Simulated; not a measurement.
# Te: a line through a two-coordinate scan

One line of a two-coordinate grid on Te (R-3m, No. 166; 1 atom in the cell): normal strain along z is varied, at engineering shear strain xz = 0.0 %.

Program: an electronic-structure code. Level of theory: DFT PBE, scalar-relativistic, plane waves, PAW. These are calculated values, not measurements.

## 1. The system as given

Symmetry: R-3m, No. 166, trigonal system. The conventional cell has a = 4.550 Å, b = 4.550 Å, c = 5.473 Å, α = 90.00°, β = 90.00°, γ = 120.00°. Te (site symmetry -3m) is surrounded by 6 Te at 3.20 Å.

Structure file:

```cif
data_structure
_symmetry_space_group_name_H-M 'R-3m:H'
_symmetry_Int_Tables_number 166
_cell_length_a 4.5498
_cell_length_b 4.5498
_cell_length_c 5.4733
_cell_angle_alpha 90.000
_cell_angle_beta 90.000
_cell_angle_gamma 120.000
_cell_volume 98.12
loop_
_atom_site_label
_atom_site_type_symbol
_atom_site_symmetry_multiplicity
_atom_site_Wyckoff_symbol
_atom_site_fract_x
_atom_site_fract_y
_atom_site_fract_z
_atom_site_occupancy
Te1 Te 3 b 0.00000 0.00000 0.50000 1
```

It goes back to a database entry, which need not be the stable form.

This cell was relaxed beforehand with the same method: volume 32.71 Å³/atom, gap on the mesh none (metal).

## 2. The scan

The energy is mapped over two homogeneous strains (x along [1 0 0], y along [1 2 0], z along [0 0 1] of the conventional cell).

The axes are (1) engineering shear strain xz: 7 values from −14.0 %; (2) normal strain along z: 7 values from −7.00 %.

Nothing else is relaxed (symmetry fixes all fractional coordinates). Energies count from the relaxed crystal. Points are written as (first, second).

## 3. Grid point (0.0 %, −7.00 %)

The input, input.yaml:

```yaml
crystal:
  lattice:
    - [2.2748757386, 1.3134001201, 1.6967302152]
    - [-2.2748757386, 1.3134001201, 1.6967302152]
    - [0.0, -2.6268002401, 1.6967302152]
  atoms:
    - { symbol: Te, position: [0.5, 0.5, 0.5] }
basis:
  ecutwfc: 420
kpoints:
  mp_grid: { grid: [15, 15, 15] }
hamiltonian:
  xc: pbe
scf:
  occupations: { method: gaussian, width: 0.15 }
output:
  forces: true
  stress: true
  eigenvalues: true
```

Launch:

```sh
dft run input.yaml --threads 1 --pin off --max-ram 2048MiB --backend cpu --events-out ev --progress --plain --runs-dir out
```

The session goes on with these runs: the other points of the line.

What does the calculation give? Wanted: for each run, normal strain along z; energy; slope; pressure.

The runs gave:

| normal strain along z (%) | step | energy (meV/atom) | slope (meV/atom per %) | pressure (GPa) |
| --- | --- | --- | --- | --- |
| −7.00 | 3 | 28 | −8.1 | 4.0 |
| −4.67 | 4 | 13 | −5.3 | 2.6 |
| −2.33 | 5 | 3.3 | −2.7 | 1.2 |
| 0.00 | – | 0 | −0.2 | 0.0 |
| 2.33 | 6 | 2.4 | 2.2 | −1.1 |
| 4.67 | 7 | 10 | 4.6 | −2.1 |
| 7.00 | 8 | 24 | 6.8 | −2.9 |

Energies count from the relaxed crystal. Rows without a step come from runs not printed here or follow by symmetry. Slopes come from the forces and the stress, not from differences of energies.

The lowest point of the line is at 0.00 %, 0 meV/atom from the zero. A fit to energies and slopes at the lowest point and its two neighbours puts the minimum at 0.151 %, with a curvature of about 1 meV/atom per %². Divided by the reference volume, that is a stiffness of about 51 GPa for this pattern of strain. The highest point, at −7.00 %, lies 28 meV/atom above the lowest. This is one cut through a surface in two coordinates; it holds the map's lowest point. Spin-orbit coupling is left out, which matters for the bands of Te.

Timing: 8 timed runs behind this needed 5.8 s to 11 min of wall time each (median 6.3 s), on one thread of Arm Neoverse V2. Of these: PBE single point (6 runs), 5.8 to 6.5 s each; PBE cell relaxation, 41 s. This isn't a like-for-like benchmark. The hosts were shared, so the times are rough. The program was a development build.
